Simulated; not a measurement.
# CuH4O2F2: one candidate structure, part 3 of 3

Where does CuH4O2F2 go from the start given, structure listed in a database for this formula (C2/m, No. 12)?

DFT PBE, scalar-relativistic, plane waves, PAW. Earlier steps stand in the parts before.

## 4. Changed: mp_grid.grid [5, 5, 6], preconditioner none

The input, input.yaml:

```yaml
crystal:
  lattice:
    - [3.6587953964, -3.6898407351, -0.1883175994]
    - [3.6587953964, 3.6898407351, -0.1883175994]
    - [-1.4655862328, 0.0, 3.3207156387]
  atoms:
    - { symbol: Cu, position: [0.0, 0.0, 0.0], spin: 0.78 }
    - { symbol: H, position: [0.2269534138, 0.5510871186, 0.7986838332] }
    - { symbol: H, position: [0.5510871186, 0.2269534138, 0.7986838332] }
    - { symbol: H, position: [0.7730465862, 0.4489128814, 0.2013161668] }
    - { symbol: H, position: [0.4489128814, 0.7730465862, 0.2013161668] }
    - { symbol: O, position: [0.2602013334, 0.7397986666, 0.0] }
    - { symbol: O, position: [0.7397986666, 0.2602013334, 0.0] }
    - { symbol: F, position: [0.7692516112, 0.7692516112, 0.4607952083] }
    - { symbol: F, position: [0.2307483888, 0.2307483888, 0.5392047917] }
basis:
  ecutwfc: 420
kpoints:
  mp_grid: { grid: [5, 5, 6] }
hamiltonian:
  xc: pbe
scf:
  occupations: { method: gaussian, width: 0.02 }
  mixing: { preconditioner: none }
output:
  forces: true
  eigenvalues: true
  stress: true
magnetization:
  spin_polarized: true
```

Command:

```bash
dft run input.yaml --threads 1 --pin off --max-ram 2560MiB --backend cpu --events-out ev --progress --plain --runs-dir out
```

Output:

```text
Warning: RAYON_NUM_THREADS=1 ignored (pool sized by the plan → 1); use --threads N
Engine: dft, aarch64-unknown-linux-gnu
Pseudopotentials: kind: paw
Pseudopotential: Cu, paw, valence charge 19, recommended cutoff 420 eV (normal), Cu.paw
Pseudopotential: H, paw, valence charge 1, recommended cutoff 420 eV (normal), H.paw
Pseudopotential: O, paw, valence charge 6, recommended cutoff 420 eV (normal), O.paw
Pseudopotential: F, paw, valence charge 7, recommended cutoff 420 eV (normal), F.paw
Functional definition: PBE
  parameter kappa = 0.804
  parameter beta = 0.06672455060314922
  exchange = pbe_x(kappa = kappa, mu = beta*pi^2/3)
  correlation = pbe_c(beta = beta)
Crystal: 9 atoms, lattice volume = 87.625 Å³
Basis set: ecut = 420 eV, 1705 PW (Γ), exchange–correlation on 72×72×50 points (8 copies of the dense FFT grid, shifted against one another)
Bands: 34, of which v1, the nominal top of the filled ones, is band 25 counted from 1 (24 counted from 0)
Symmetry: 4 space group operations
Space group: C2/m (ITA 12), of the structure as read, at distance tolerance 4.4e-5 Å
Magnetic group: BNS 12.58 (UNI 65), of the structure as read, at distance tolerance 4.4e-5 Å
k-points: 48 of 150
Non-local potential: Cu, projectors of the file, l = 0: 3, l = 1: 2, l = 2: 3, l = 3: 1
Non-local potential: H, projectors of the file, l = 0: 2, l = 1: 1
Non-local potential: O, projectors of the file, l = 0: 2, l = 1: 2, l = 2: 1
Non-local potential: F, projectors of the file, l = 0: 2, l = 1: 2, l = 2: 1
PAW form: soft (Blöchl's): semilocal exchange-correlation on the pseudo side does not see the compensation charge
PAW one-centre angular grid: Cu, 590 points (default); XC on 64 Gauss nodes
PAW one-centre angular grid: H, 110 points (default); XC on 64 Gauss nodes
PAW one-centre angular grid: O, 110 points (default); XC on 64 Gauss nodes
PAW one-centre angular grid: F, 110 points (default); XC on 64 Gauss nodes
Initial density: superposition of atomic densities (chi_scale 0.1, normalization cell, long waves kept (reshape's long-wave potential 0.25 eV rms))
Starting moments: Σ|m| = 0.78 μB on 1 of 9 sites
Initial wavefunctions: pseudopotential atomic-orbital guess
Functional: x = pbe(κ = 0.804, μ = 0.2195149727645171), c = pbe(β = 0.06672455060314922)
SCF iter   1: F=—  HF=-9453.879070 eV  |F-HF|=—  |Δ(HF+E_count)|=         —  Δρ=1.67e-1 (↑1.04e-1 ↓1.67e-1)  dr2=5.57e1  dr2_m=1.32e0  M=0.068 μB ∫|m|=0.085 μB  β_m=0.30  ethr=3.10e-3  ⟨swp⟩=6.1  Hψ=14568  notcnv=0
SCF iter   2: F=—  HF=-9442.094452 eV  |F-HF|=—  |Δ(HF+E_count)|=    1.18e1  Δρ=6.90e-2 (↑5.23e-2 ↓6.90e-2)  dr2=6.65e0  dr2_m=2.40e-1  M=0.819 μB ∫|m|=0.852 μB  β_m=1.00  ethr=3.10e-3  ⟨swp⟩=4.0  Hψ=8516  notcnv=0  defer=418
SCF iter   3: F=—  HF=-9440.266514 eV  |F-HF|=—  |Δ(HF+E_count)|=    1.83e0  Δρ=2.39e-2 (↑2.24e-2 ↓2.39e-2)  dr2=6.76e-1  dr2_m=4.28e-2  M=0.830 μB ∫|m|=0.880 μB  β_m=0.30  ethr=3.10e-3  ⟨swp⟩=3.0  Hψ=7137  notcnv=0  defer=413
SCF iter   4: F=—  HF=-9440.352520 eV  |F-HF|=—  |Δ(HF+E_count)|=   8.60e-2  Δρ=1.69e-2 (↑1.12e-2 ↓1.69e-2)  dr2=1.90e-1  dr2_m=3.30e-2  M=1.000 μB ∫|m|=1.057 μB  β_m=1.00  ethr=1.38e-3  ⟨swp⟩=2.1  Hψ=5660  notcnv=0  defer=417
SCF iter   5: F=—  HF=-9440.488340 eV  |F-HF|=—  |Δ(HF+E_count)|=   1.36e-1  Δρ=6.99e-3 (↑6.58e-3 ↓6.99e-3)  dr2=5.37e-2  dr2_m=2.72e-4  M=1.000 μB ∫|m|=1.071 μB  β_m=1.00  ethr=3.88e-4  ⟨swp⟩=2.1  Hψ=5276  notcnv=0  defer=419
SCF iter   6: F=—  HF=-9440.602260 eV  |F-HF|=—  |Δ(HF+E_count)|=   1.14e-1  Δρ=4.46e-3 (↑2.56e-3 ↓4.46e-3)  dr2=2.79e-2  dr2_m=8.59e-4  M=1.000 μB ∫|m|=1.077 μB  β_m=1.00  ethr=1.10e-4  ⟨swp⟩=2.5  Hψ=5832  notcnv=0  defer=417
SCF iter   7: F=—  HF=-9440.625461 eV  |F-HF|=—  |Δ(HF+E_count)|=   2.32e-2  Δρ=1.71e-3 (↑1.71e-3 ↓1.57e-3)  dr2=5.46e-3  dr2_m=3.35e-5  M=1.000 μB ∫|m|=1.078 μB  β_m=0.30  ethr=5.70e-5  ⟨swp⟩=2.3  Hψ=4640  notcnv=0  defer=418
SCF iter   8: F=—  HF=-9440.636994 eV  |F-HF|=—  |Δ(HF+E_count)|=   1.15e-2  Δρ=3.71e-4 (↑2.89e-4 ↓3.71e-4)  dr2=1.34e-4  dr2_m=4.77e-5  M=1.000 μB ∫|m|=1.079 μB  β_m=0.30  ethr=1.11e-5  ⟨swp⟩=2.4  Hψ=4879  notcnv=0  defer=418
Mixer restart at iter 8: flushing history
spin-set hold released at iteration 8 (site moments contracting): the magnetisation degrees of freedom join the quasi-Newton model from the next iteration; the mixer history was flushed
SCF iter   9: F=—  HF=-9440.642657 eV  |F-HF|=—  |Δ(HF+E_count)|=   5.66e-3  Δρ=2.20e-4 (↑2.20e-4 ↓2.20e-4)  dr2=3.00e-5  dr2_m=2.15e-5  M=1.000 μB ∫|m|=1.080 μB  β_m=0.65  ethr=2.73e-7  ⟨swp⟩=2.2  Hψ=5310  notcnv=0  defer=418
SCF iter  10: F=—  HF=-9440.648759 eV  |F-HF|=—  |Δ(HF+E_count)|=   6.10e-3  Δρ=5.54e-4 (↑4.34e-4 ↓5.54e-4)  dr2=6.23e-4  dr2_m=6.23e-6  M=1.000 μB ∫|m|=1.083 μB  β_m=0.54  ethr=6.12e-8  ⟨swp⟩=3.2  Hψ=7020  notcnv=0  defer=418
SCF iter  11: F=—  HF=-9440.648648 eV  |F-HF|=—  |Δ(HF+E_count)|=   1.11e-4  Δρ=4.47e-4 (↑1.10e-4 ↓4.47e-4)  dr2=1.68e-4  dr2_m=3.04e-5  M=1.000 μB ∫|m|=1.083 μB  β_m=0.47  ethr=6.12e-8  ⟨swp⟩=3.0  Hψ=6546  notcnv=0  defer=418
SCF iter  12: F=—  HF=-9440.648616 eV  |F-HF|=—  |Δ(HF+E_count)|=   3.27e-5  Δρ=1.36e-4 (↑9.28e-5 ↓1.36e-4)  dr2=1.87e-5  dr2_m=4.80e-6  M=1.000 μB ∫|m|=1.083 μB  β_m=0.46  ethr=6.12e-8  ⟨swp⟩=2.1  Hψ=5201  notcnv=0  defer=418
SCF iter  13: F=—  HF=-9440.648589 eV  |F-HF|=—  |Δ(HF+E_count)|=   2.71e-5  Δρ=4.80e-5 (↑2.03e-5 ↓4.80e-5)  dr2=7.82e-7  dr2_m=8.28e-7  M=1.000 μB ∫|m|=1.083 μB  β_m=0.50  ethr=3.83e-8  ⟨swp⟩=2.0  Hψ=4202  notcnv=0  defer=418
SCF iter  14: F=—  HF=-9440.648589 eV  |F-HF|=—  |Δ(HF+E_count)|=   5.68e-8  Δρ=7.63e-6 (↑7.44e-6 ↓7.63e-6)  dr2=7.41e-8  dr2_m=2.25e-8  M=1.000 μB ∫|m|=1.083 μB  β_m=0.48  ethr=2.04e-10  ⟨swp⟩=9.9  Hψ=18684  notcnv=0
iter 15 met the thresholds in force, and the SCF goes on: an eigenvalue changes by 0.17 meV, over its tolerance of 0.06 meV (output.eigenvalues, Limitations)
SCF iter  15: F=-9440.648589 eV  HF=-9440.648589 eV  |F-HF|=1.13e-9  |Δ(HF+E_count)|=   5.39e-9  Δρ=2.38e-6 (↑2.38e-6 ↓1.88e-6)  dr2=3.83e-9  dr2_m=2.21e-9  M=1.000 μB ∫|m|=1.083 μB  β_m=0.56  ethr=1.51e-10  ⟨swp⟩=4.0  Hψ=9758  notcnv=0
SCF iter  16: F=-9440.648589 eV  HF=-9440.648589 eV  |F-HF|=2.36e-11  |Δ(HF+E_count)|=  3.64e-10  Δρ=7.42e-7 (↑4.36e-7 ↓7.42e-7)  dr2=1.36e-10  dr2_m=2.32e-10  M=1.000 μB ∫|m|=1.083 μB  ethr=7.83e-12  ⟨swp⟩=1.8  Hψ=8594  notcnv=0
SCF 1 converged in 16 iterations: F = -9440.648589 eV  dr2 = 1.36e-10
SCF converged after 16 iterations
an eigenvalue changed by more than its tolerance at an iteration that met the thresholds in force, so the SCF went on 1 time: the last check found none over its tolerance
Magnetization: 1.0000 μB (25.0000 up, 24.0000 down)
Absolute magnetization: 1.0679 μB (∫|ρ↑−ρ↓|, with the PAW one-centre terms)
Spin contamination: 0.0009 ħ² per cell (⟨S²⟩ above its minimum at these occupations)
Per-site moments (μB) at R_I (Å): [(0.709066849150564, 0.7920837204279914), (0.0015618289350480226, 0.4102620722264382), (0.001561828935048053, 0.4102620722264382), (0.0015618289350480502, 0.4102620722264382), (0.0015618289350480734, 0.4102620722264382), (0.02627957712949152, 0.4102620722264382), (0.026279577129491517, 0.4102620722264382), (0.07475214060097078, 0.6751396583482572), (0.07475214060097085, 0.6751396583482574)]
Free energy (F): -9440.648589 eV
Harris-Foulkes:  -9440.648589 eV  (|F-HF|=2.36e-11)
Internal energy: -9440.648589 eV  (E = F + TS)
E sigma→0 (E₀):  -9440.648589 eV
Fermi energy:    1.854607 eV
--- Per-component energies (eV) ---
  E_band       = -843.173592
  E_kinetic    = 1111.374677
  E_local      = -8873.571048  (includes V_loc(G=0)·N_el)
  E_nonlocal   = 639.360620
  E_hartree    = 3740.421196
  E_xc         = -427.916124
  E_vxc        = -548.406664  (∫ρ·V_xc dr)
  E_paw        = -2380.542652  (= ΣΔE_a)
  E_vpaw       = -652.778502  (= ΣTr[D̂ρ^β])
  E_aug_tail   = 0.005122  (compensation charges beyond the density's cutoff)
  E_ewald      = -3249.780379
  E_smearing   = -0.000000  (= −TS)
  E_closure    = -0.000000  (closes the sum)
  Σ components = -9440.648589   (vs F -9440.648589, Δ=0.00e0)
--- Forces (eV/Å), atoms counted from 1 ---
  atom   1  Cu     0.00000000     0.00000000     0.00000000
  atom   2  H      0.00174090    -0.00224574     0.00171780
  atom   3  H      0.00174090     0.00224574     0.00171780
  atom   4  H     -0.00174090     0.00224574    -0.00171780
  atom   5  H     -0.00174090    -0.00224574    -0.00171780
  atom   6  O      0.00000000     0.00376717    -0.00000000
  atom   7  O     -0.00000000    -0.00376717     0.00000000
  atom   8  F     -0.00014765    -0.00000000    -0.00143626
  atom   9  F      0.00014765     0.00000000     0.00143626
  max |Σ_I F_I| component: 0.00e0 eV/Å
--- Stress (GPa, compression-positive) ---
        0.027254       0.000000      -0.028192
        0.000000      -0.006658      -0.000000
       -0.028193      -0.000000       0.003247
  P = ⅓ Tr σ = 0.0079 GPa (0.079 kbar)
--- Band table (eV; the first three rows and the last of 96) ---
  k-point 0 ↑: bands = ["-110.8348", "-68.6258", "-68.6238", "-67.2970", "-20.5189", "-20.2234", "-18.0411", "-18.0156", "-6.7020", "-6.1471", "-5.4260", "-4.0681", "-3.4791", "-1.9126", "-1.7552", "-1.2951", "-1.1890", "-1.0777", "-0.8212", "-0.2163", "-0.1343", "0.0026", "0.5146", "0.7379", "1.4893", "5.4603", "9.4026", "10.9429", "11.5717", "12.6584", "12.7381", "13.3603", "14.5116", "15.2855"]
  k-point 1 ↑: bands = ["-110.8348", "-68.6258", "-68.6238", "-67.2971", "-20.4616", "-20.2467", "-18.0455", "-18.0380", "-6.5458", "-6.1983", "-5.2614", "-3.9578", "-3.4421", "-2.0773", "-1.8355", "-1.5435", "-1.3053", "-1.2692", "-0.9528", "-0.2797", "-0.1223", "0.1893", "0.4182", "0.6886", "1.2701", "6.1203", "9.5724", "11.3273", "11.4963", "12.8310", "13.0787", "13.1438", "14.1495", "14.2443"]
  k-point 2 ↑: bands = ["-110.8348", "-68.6259", "-68.6238", "-67.2972", "-20.3397", "-20.2912", "-18.0935", "-18.0540", "-6.2004", "-6.1894", "-5.0534", "-3.6672", "-3.4264", "-2.4051", "-1.9893", "-1.8111", "-1.5809", "-1.5570", "-1.3272", "-0.5030", "0.0710", "0.2310", "0.4297", "0.6042", "0.7798", "7.6908", "9.8939", "11.1784", "11.4188", "12.7969", "12.9055", "13.2082", "13.8373", "14.5640"]
  k-point 47 ↓: bands = ["-109.8693", "-67.3975", "-67.3968", "-66.9530", "-20.2717", "-20.0911", "-17.9745", "-17.8753", "-6.5559", "-6.2048", "-5.0938", "-3.8102", "-2.5060", "-2.2543", "-1.7144", "-1.5836", "-1.4163", "-0.9086", "-0.8438", "-0.2931", "0.0781", "0.6488", "0.9399", "0.9865", "2.9324", "8.7529", "9.6037", "10.5964", "10.6881", "11.4170", "13.0789", "13.1180", "13.7023", "14.6470"]
```

Run time: 32 s. Hardware: 1 thread of Arm Neoverse V2, shared host; peak memory 0.48 GiB.

| run | ending | energy change | pressure (GPa) | gap (eV) | abs. moment (μB) | force (eV/Å) | cycles | time |
| --- | --- | --- | --- | --- | --- | --- | --- | --- |
| step 3 | converged | 0 | 0.0 | 0.69 | 1.07 | 0.00 | - | 13 min |
| variant | converged | 0.0 meV/atom | 0.0 | 0.73 | 1.07 | 0.00 | 16 | 32 s |

Changing the k-point mesh and mixing moves the energy by 0.0 meV/atom, and the gap on the mesh goes from 0.69 to 0.73 eV. Sampling errors of the energy have no fixed sign. A gap read on a mesh depends on which points the mesh holds, and a coarse mesh shifts the density too.

## 5. Second relaxation

The input, input.yaml:

```yaml
crystal:
  lattice:
    - [3.6587953964, -3.6898407351, -0.1883175994]
    - [3.6587953964, 3.6898407351, -0.1883175994]
    - [-1.4655862328, 0.0, 3.3207156387]
  atoms:
    - { symbol: Cu, position: [0.0, 0.0, 0.0], spin: 0.78 }
    - { symbol: H, position: [0.2269534138, 0.5510871186, 0.7986838332] }
    - { symbol: H, position: [0.5510871186, 0.2269534138, 0.7986838332] }
    - { symbol: H, position: [0.7730465862, 0.4489128814, 0.2013161668] }
    - { symbol: H, position: [0.4489128814, 0.7730465862, 0.2013161668] }
    - { symbol: O, position: [0.2602013334, 0.7397986666, 0.0] }
    - { symbol: O, position: [0.7397986666, 0.2602013334, 0.0] }
    - { symbol: F, position: [0.7692516112, 0.7692516112, 0.4607952083] }
    - { symbol: F, position: [0.2307483888, 0.2307483888, 0.5392047917] }
basis:
  ecutwfc: 420
kpoints:
  mp_grid: { grid: [6, 6, 8] }
hamiltonian:
  xc: pbe
scf:
  occupations: { method: gaussian, width: 0.02 }
output:
  forces: true
  stress: true
  eigenvalues: true
  populations: true
magnetization:
  spin_polarized: true
relax:
  adjacent_minimum: "off"
  f_tol: 0.01
  max_steps: 80
  cell: { stress_tol: 0.05 }
```

Command:

```bash
dft run input.yaml --threads 1 --pin off --max-ram 2560MiB --backend cpu --events-out ev --progress --plain --runs-dir out
```

Output, shortened:

```text
Warning: RAYON_NUM_THREADS=1 ignored (pool sized by the plan → 1); use --threads N
[...]
Pseudopotentials: kind: paw
Pseudopotential: Cu, paw, valence charge 19, recommended cutoff 420 eV (normal), Cu.paw
Pseudopotential: H, paw, valence charge 1, recommended cutoff 420 eV (normal), H.paw
Pseudopotential: O, paw, valence charge 6, recommended cutoff 420 eV (normal), O.paw
Pseudopotential: F, paw, valence charge 7, recommended cutoff 420 eV (normal), F.paw
[...]
    - { symbol: F, position: [0.23074838879999998, 0.23074838879999998, 0.5392047917] }
--- Löwdin populations: 9 sites ---
  site symbol       q [e]    m [muB]
     0     Cu     17.7300     0.6500
     1      H      0.5960     0.0003
     2      H      0.5960     0.0003
     3      H      0.5960     0.0003
     4      H      0.5960     0.0003
     5      O      6.7057     0.0758
     6      O      6.7057     0.0758
     7      F      7.5882     0.0931
     8      F      7.5882     0.0931
  spilling = 0.006088 (of n_electrons = 49.000000)
```

Wall time 89 s (1 thread of Arm Neoverse V2, shared host); peak memory 0.62 GiB.

Step by step:

```csv
step,energy from step 1 (eV/cell),largest force component (eV/Å),pressure (GPa),volume (Å³)
1,0.0000,0.0037,0.01,87.63
2,0.0000,0.0037,0.01,87.63
```

Step 1 is the start. Step 2 repeats the geometry before it on a plane-wave basis chosen anew for that cell, so its energy need not be comparable with the rows above.

Lengths and angles in the start's conventional setting:

|  | before | after | change |
| --- | --- | --- | --- |
| a (Å) | 7.327 | 7.327 | 0.0 % |
| b (Å) | 7.380 | 7.380 | 0.0 % |
| c (Å) | 3.630 | 3.630 | 0.0 % |
| volume (Å³/atom) | 9.74 | 9.74 | 0.0 % |
| shortest distance (Å) | 0.995 | 0.995 | 0.0 % |
| space group (0.01 Å) | C2/m | C2/m | same |

Forces and stress were held to the start's 4 operations: a distortion of lower symmetry was not tested.

Site by site:

| atom | moment in the atom's sphere (μB) | Löwdin electrons |
| --- | --- | --- |
| Cu1 | 0.71 | 17.73 |
| H2 | 0.00 | 0.60 |
| H3 | 0.00 | 0.60 |
| H4 | 0.00 | 0.60 |
| H5 | 0.00 | 0.60 |
| O6 | 0.03 | 6.71 |
| O7 | 0.03 | 6.71 |
| F8 | 0.07 | 7.59 |
| F9 | 0.07 | 7.59 |

The Löwdin counts miss 0.30 of the 49 electrons, which the atomic orbitals do not span, so they are no charges.

## 6. Results

What follows sums up all 3 parts. Changes of volume or cell count from the first structure of part 1.

Formation energies count from the elements, computed with the same settings in runs not shown here.

```
                          quantity                                                                       value
               cell (conventional)  a = 7.327 Å, b = 7.380 Å, c = 3.630 Å, α = 90.00°, β = 116.76°, γ = 90.00°
                       space group                                                               C2/m (No. 12)
                            volume                                                                9.74 Å³/atom
                   gap on the mesh                                                                     0.69 eV
formation energy from the elements                                                              -1.207 eV/atom
                    largest moment                                                                     0.71 μB
```

In words: The space group stayed C2/m, and from the first guess the volume went from 8.77 to 9.74 Å³/atom. With -1.21 eV/atom it lies under the elements, which doesn't yet make it stable against other compounds of them.

These are semilocal Kohn-Sham gaps, which aren't the measured quantity. Such gaps usually fall short of the measured ones.
